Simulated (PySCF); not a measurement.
# Si2H2OF2 (SMILES F[Si]1(F)O[SiH2]1): PBE/STO-3G

Aim: the vertical ionisation energy of Si2H2OF2 at PBE/STO-3G, from 2 runs. Input form: a Python script.

Program for the calculation: PySCF 2.14.0.

### 1 The structure to begin with

Si2H2OF2 has 7 atoms, charge 0, and is taken as a singlet. As SMILES, `F[Si]1(F)O[SiH2]1`. The shape is that of a PBE0-D4/def2-TZVP optimisation.

Bond lengths: F1–Si2 1.578 Å, Si2–F3 1.578 Å, Si2–O4 1.648 Å, Si2–Si5 2.174 Å, O4–Si5 1.718 Å, Si5–H6 1.482 Å, Si5–H7 1.482 Å. Some angles: F1–Si2–F3 105.1°, F1–Si2–O4 114.7°, F1–Si2–Si5 127.3°, F3–Si2–O4 114.7°, F3–Si2–Si5 127.3°, O4–Si2–Si5 51.2°, Si2–O4–Si5 80.4°, Si2–Si5–O4 48.4°, Si2–Si5–H6 124.7°, Si2–Si5–H7 124.7°.

### 2 The energy at PBE/STO-3G

job.py reads:

```python
from pyscf import gto, dft

molecule = gto.Mole()
molecule.atom = '''
F      0.801622    -3.046427     3.200818
Si     0.071621    -1.938859     0.529312
F     -0.366985    -4.323693    -1.207724
O      2.085313     0.147210    -0.608681
Si    -0.575989     2.000464    -0.439928
H     -0.382292     4.136233     1.360603
H     -1.517072     2.896572    -2.920572
'''
molecule.verbose = 4
molecule.unit = 'bohr'
molecule.max_memory = 1860
molecule.basis = 'sto-3g'
molecule.charge = 0
molecule.build()

myscf = dft.RKS(molecule, xc='pbe')
myscf.conv_tol = 1e-10
myscf.grids.level = 4
myscf.kernel()
if not myscf.converged:
    myscf = myscf.newton().run(myscf.mo_coeff, myscf.mo_occ)

e_final = myscf.e_tot
print('E = %.10f Eh' % e_final)
```

On the command line:

```sh
$ OMP_NUM_THREADS=1 python job.py
```

The program printed:

```text
PySCF version 2.14.0

[INPUT] num. atoms = 7
[INPUT] num. electrons = 56
[INPUT] charge = 0
[INPUT] spin (= nelec alpha-beta = 2S) = 0
[INPUT] symmetry False subgroup None
[INPUT] Mole.unit = bohr
[INPUT] Symbol           X                Y                Z      unit          X                Y                Z       unit  Magmom
[INPUT]  1 F      0.424200094172  -1.612099743131   1.693799941903 AA    0.801622000000  -3.046427000000   3.200818000000 Bohr   0.0
[INPUT]  2 Si     0.037900201023  -1.025999997987   0.280099847866 AA    0.071621000000  -1.938859000000   0.529312000000 Bohr   0.0
[INPUT]  3 F     -0.194200098749  -2.287999802614  -0.639100017881 AA   -0.366985000000  -4.323693000000  -1.207724000000 Bohr   0.0
[INPUT]  4 O      1.103500117235   0.077900177220  -0.322100113920 AA    2.085313000000   0.147210000000  -0.608681000000 Bohr   0.0
[INPUT]  5 Si    -0.304800252541   1.058599960066  -0.232799872046 AA   -0.575989000000   2.000464000000  -0.439928000000 Bohr   0.0
[INPUT]  6 H     -0.202300214317   2.188800242655   0.720000100709 AA   -0.382292000000   4.136233000000   1.360603000000 Bohr   0.0
[INPUT]  7 H     -0.802799929725   1.532799892189  -1.545500145251 AA   -1.517072000000   2.896572000000  -2.920572000000 Bohr   0.0

nuclear repulsion = 309.676529511268
number of shells = 21
number of NR pGTOs = 105
number of NR cGTOs = 35
basis = sto-3g
ecp = {}

******** <class 'pyscf.dft.rks.RKS'> ********
method = RKS
initial guess = minao
damping factor = 0
level_shift factor = 0
DIIS = <class 'pyscf.scf.diis.CDIIS'>
diis_start_cycle = 1
diis_space = 8
diis_damp = 0
SCF conv_tol = 1e-10
SCF conv_tol_grad = None
SCF max_cycles = 50
direct_scf = True
direct_scf_tol = 1e-13
XC library pyscf.dft.libxc version 7.0.0
    S. Lehtola, C. Steigemann, M. J.T. Oliveira, and M. A.L. Marques.,  SoftwareX 7, 1–5 (2018)
XC functionals = pbe
    J. P. Perdew, K. Burke, and M. Ernzerhof.,  Phys. Rev. Lett. 77, 3865 (1996)
    J. P. Perdew, K. Burke, and M. Ernzerhof.,  Phys. Rev. Lett. 78, 1396 (1997)
    J. P. Perdew, K. Burke, and M. Ernzerhof.,  Phys. Rev. Lett. 77, 3865 (1996)
    J. P. Perdew, K. Burke, and M. Ernzerhof.,  Phys. Rev. Lett. 78, 1396 (1997)
radial grids:
    Treutler-Ahlrichs [JCP 102, 346 (1995); DOI:10.1063/1.469408] (M4) radial grids

becke partition: Becke, JCP 88, 2547 (1988); DOI:10.1063/1.454033
pruning grids: <function nwchem_prune>
grids dens level: 4
symmetrized grids: False
atomic radii adjust function: <function treutler_atomic_radii_adjust>
small_rho_cutoff = 0
Set gradient conv threshold to 1e-05
Initial guess from minao.
tot grids = 175184
init E= -844.319746843357
  HOMO = -0.285331669897615  LUMO = -0.0601408581148939  gap/eV = 6.12775
cycle= 1 E= -843.520208338987  delta_E=  0.8  |g|= 0.874  |ddm|= 3.43
  HOMO = 0.0995381649163428  LUMO = 0.123964695965624  gap/eV = 0.66468
cycle= 2 E= -840.509916358295  delta_E= 3.01  |g|= 3.13  |ddm|= 6.14
  HOMO = -0.0532259303004607  LUMO = 0.0954250533280587  gap/eV = 4.04500
cycle= 3 E= -843.734284399821  delta_E= -3.22  |g|= 0.581  |ddm|= 5.05
  HOMO = -0.0333676606542703  LUMO = 0.0953541144840607  gap/eV = 3.50270
cycle= 4 E= -843.819991717402  delta_E= -0.0857  |g|= 0.293  |ddm|=  1.3
  HOMO = -0.0544423124282267  LUMO = 0.0897293617537386  gap/eV = 3.92311
cycle= 5 E= -843.84556480403  delta_E= -0.0256  |g|= 0.0931  |ddm|= 0.635
  HOMO = -0.0554678792081282  LUMO = 0.0881957698033338  gap/eV = 3.90929
cycle= 6 E= -843.850020794527  delta_E= -0.00446  |g|= 0.0203  |ddm|= 0.254
  HOMO = -0.0573413649236501  LUMO = 0.088383882762789  gap/eV = 3.96539
cycle= 7 E= -843.850161819997  delta_E= -0.000141  |g|= 0.00293  |ddm|= 0.0312
  HOMO = -0.0572410326338519  LUMO = 0.0885902562600949  gap/eV = 3.96827
cycle= 8 E= -843.85016447539  delta_E= -2.66e-06  |g|= 0.000912  |ddm|= 0.00529
  HOMO = -0.0573535032231524  LUMO = 0.0884992403210633  gap/eV = 3.96886
cycle= 9 E= -843.850164913669  delta_E= -4.38e-07  |g|= 7.36e-05  |ddm|= 0.00227
  HOMO = -0.0573569480660573  LUMO = 0.0885053405539296  gap/eV = 3.96912
cycle= 10 E= -843.850164915745  delta_E= -2.08e-09  |g|= 4.57e-06  |ddm|= 0.000146
  HOMO = -0.0573569067745126  LUMO = 0.0885051532357328  gap/eV = 3.96911
cycle= 11 E= -843.850164915746  delta_E= -1.59e-12  |g|= 3.31e-06  |ddm|= 1.15e-05
  HOMO = -0.0573567268525172  LUMO = 0.0885050981939915  gap/eV = 3.96910
Extra cycle  E= -843.850164915735  delta_E= 1.11e-11  |g|= 6.67e-06  |ddm|= 1.72e-05
converged SCF energy = -843.850164915735
E = -843.8501649157 Eh
```

It took 8.1 s on 1 thread of Arm Neoverse V1, shared host; peak memory 0.26 GiB.

### 3 The doublet cation

start.xyz reads:

```xyz
7
F2H2OSi2
F      0.424200    -1.612100     1.693800
Si     0.037900    -1.026000     0.280100
F     -0.194200    -2.288000    -0.639100
O      1.103500     0.077900    -0.322100
Si    -0.304800     1.058600    -0.232800
H     -0.202300     2.188800     0.720000
H     -0.802800     1.532800    -1.545500
```

run.py reads:

```python
from pyscf import gto, dft

mol = gto.M(
    atom='start.xyz',
    max_memory=1860,
    charge=1,
    spin=1,
    verbose=4,
    basis='sto-3g',
)

mf = dft.UKS(mol)
mf.xc = 'pbe'
mf.grids.level = 4
mf.conv_tol = 1e-10
mf.kernel()
if not mf.converged:
    mf = mf.newton().run(mf.mo_coeff, mf.mo_occ)

e_tot = mf.e_tot
print('E(%s) = %.9f' % ('PBE', e_tot))
```

On the command line:

```sh
$ OMP_NUM_THREADS=1 python run.py
```

The program printed:

```text
PySCF version 2.14.0

[INPUT] num. atoms = 7
[INPUT] num. electrons = 55
[INPUT] charge = 1
[INPUT] spin (= nelec alpha-beta = 2S) = 1
[INPUT] symmetry False subgroup None
[INPUT] Mole.unit = angstrom
[INPUT] Symbol           X                Y                Z      unit          X                Y                Z       unit  Magmom
[INPUT]  1 F      0.424200000000  -1.612100000000   1.693800000000 AA    0.801621822040  -3.046427485411   3.200818109788 Bohr   0.0
[INPUT]  2 Si     0.037900000000  -1.026000000000   0.280100000000 AA    0.071620620121  -1.938859003804   0.529312287491 Bohr   0.0
[INPUT]  3 F     -0.194200000000  -2.288000000000  -0.639100000000 AA   -0.366984813391  -4.323693373005  -1.207723966210 Bohr   0.0
[INPUT]  4 O      1.103500000000   0.077900000000  -0.322100000000 AA    2.085312778458   0.147209665104  -0.608680784722 Bohr   0.0
[INPUT]  5 Si    -0.304800000000   1.058600000000  -0.232800000000 AA   -0.575988522767   2.000464075465  -0.439928241799 Bohr   0.0
[INPUT]  6 H     -0.202300000000   2.188800000000   0.720000000000 AA   -0.382291595000   4.136232541448   1.360602809687 Bohr   0.0
[INPUT]  7 H     -0.802800000000   1.532800000000  -1.545500000000 AA   -1.517072132801   2.896572203733  -2.920571725515 Bohr   0.0

[... 44 lines left out ...]
WARN: HOMO -0.285331661819912 >= LUMO -0.285331661819913
[... 54 lines left out ...]
converged SCF energy = -843.648025976859  <S^2> = 0.75201437  2S+1 = 2.0020134
E(PBE) = -843.648025977
```

It took 16 s on 1 thread of Arm Neoverse V1, shared host; peak memory 0.26 GiB.

### 4 What came out

At PBE/STO-3G:

| quantity | value |
| --- | --- |
| singlet Si2H2OF2: total energy | -843.85016 Eh |
| singlet Si2H2OF2: dipole moment | 1.41 D |
| singlet Si2H2OF2: HOMO energy | -1.56 eV |
| singlet Si2H2OF2: LUMO energy | 2.41 eV |
| singlet Si2H2OF2: HOMO–LUMO gap | 3.97 eV |
| doublet cation: total energy | -843.64803 Eh |
| doublet cation: HOMO energy (highest over α and β) | -10.36 eV |
| doublet cation: LUMO energy (lowest over α and β) | -9.38 eV |
| doublet cation: ⟨S²⟩ | 0.752 |
| vertical ionisation energy (to the doublet cation) | 5.500 eV |

What this shows: The vertical ionisation energy comes to 5.50 eV (531 kJ/mol). −ε(HOMO) before ionisation, 1.56 eV, is 3.94 eV below this ionisation energy. In a minimal basis such a difference can be off by several eV, whatever the method.
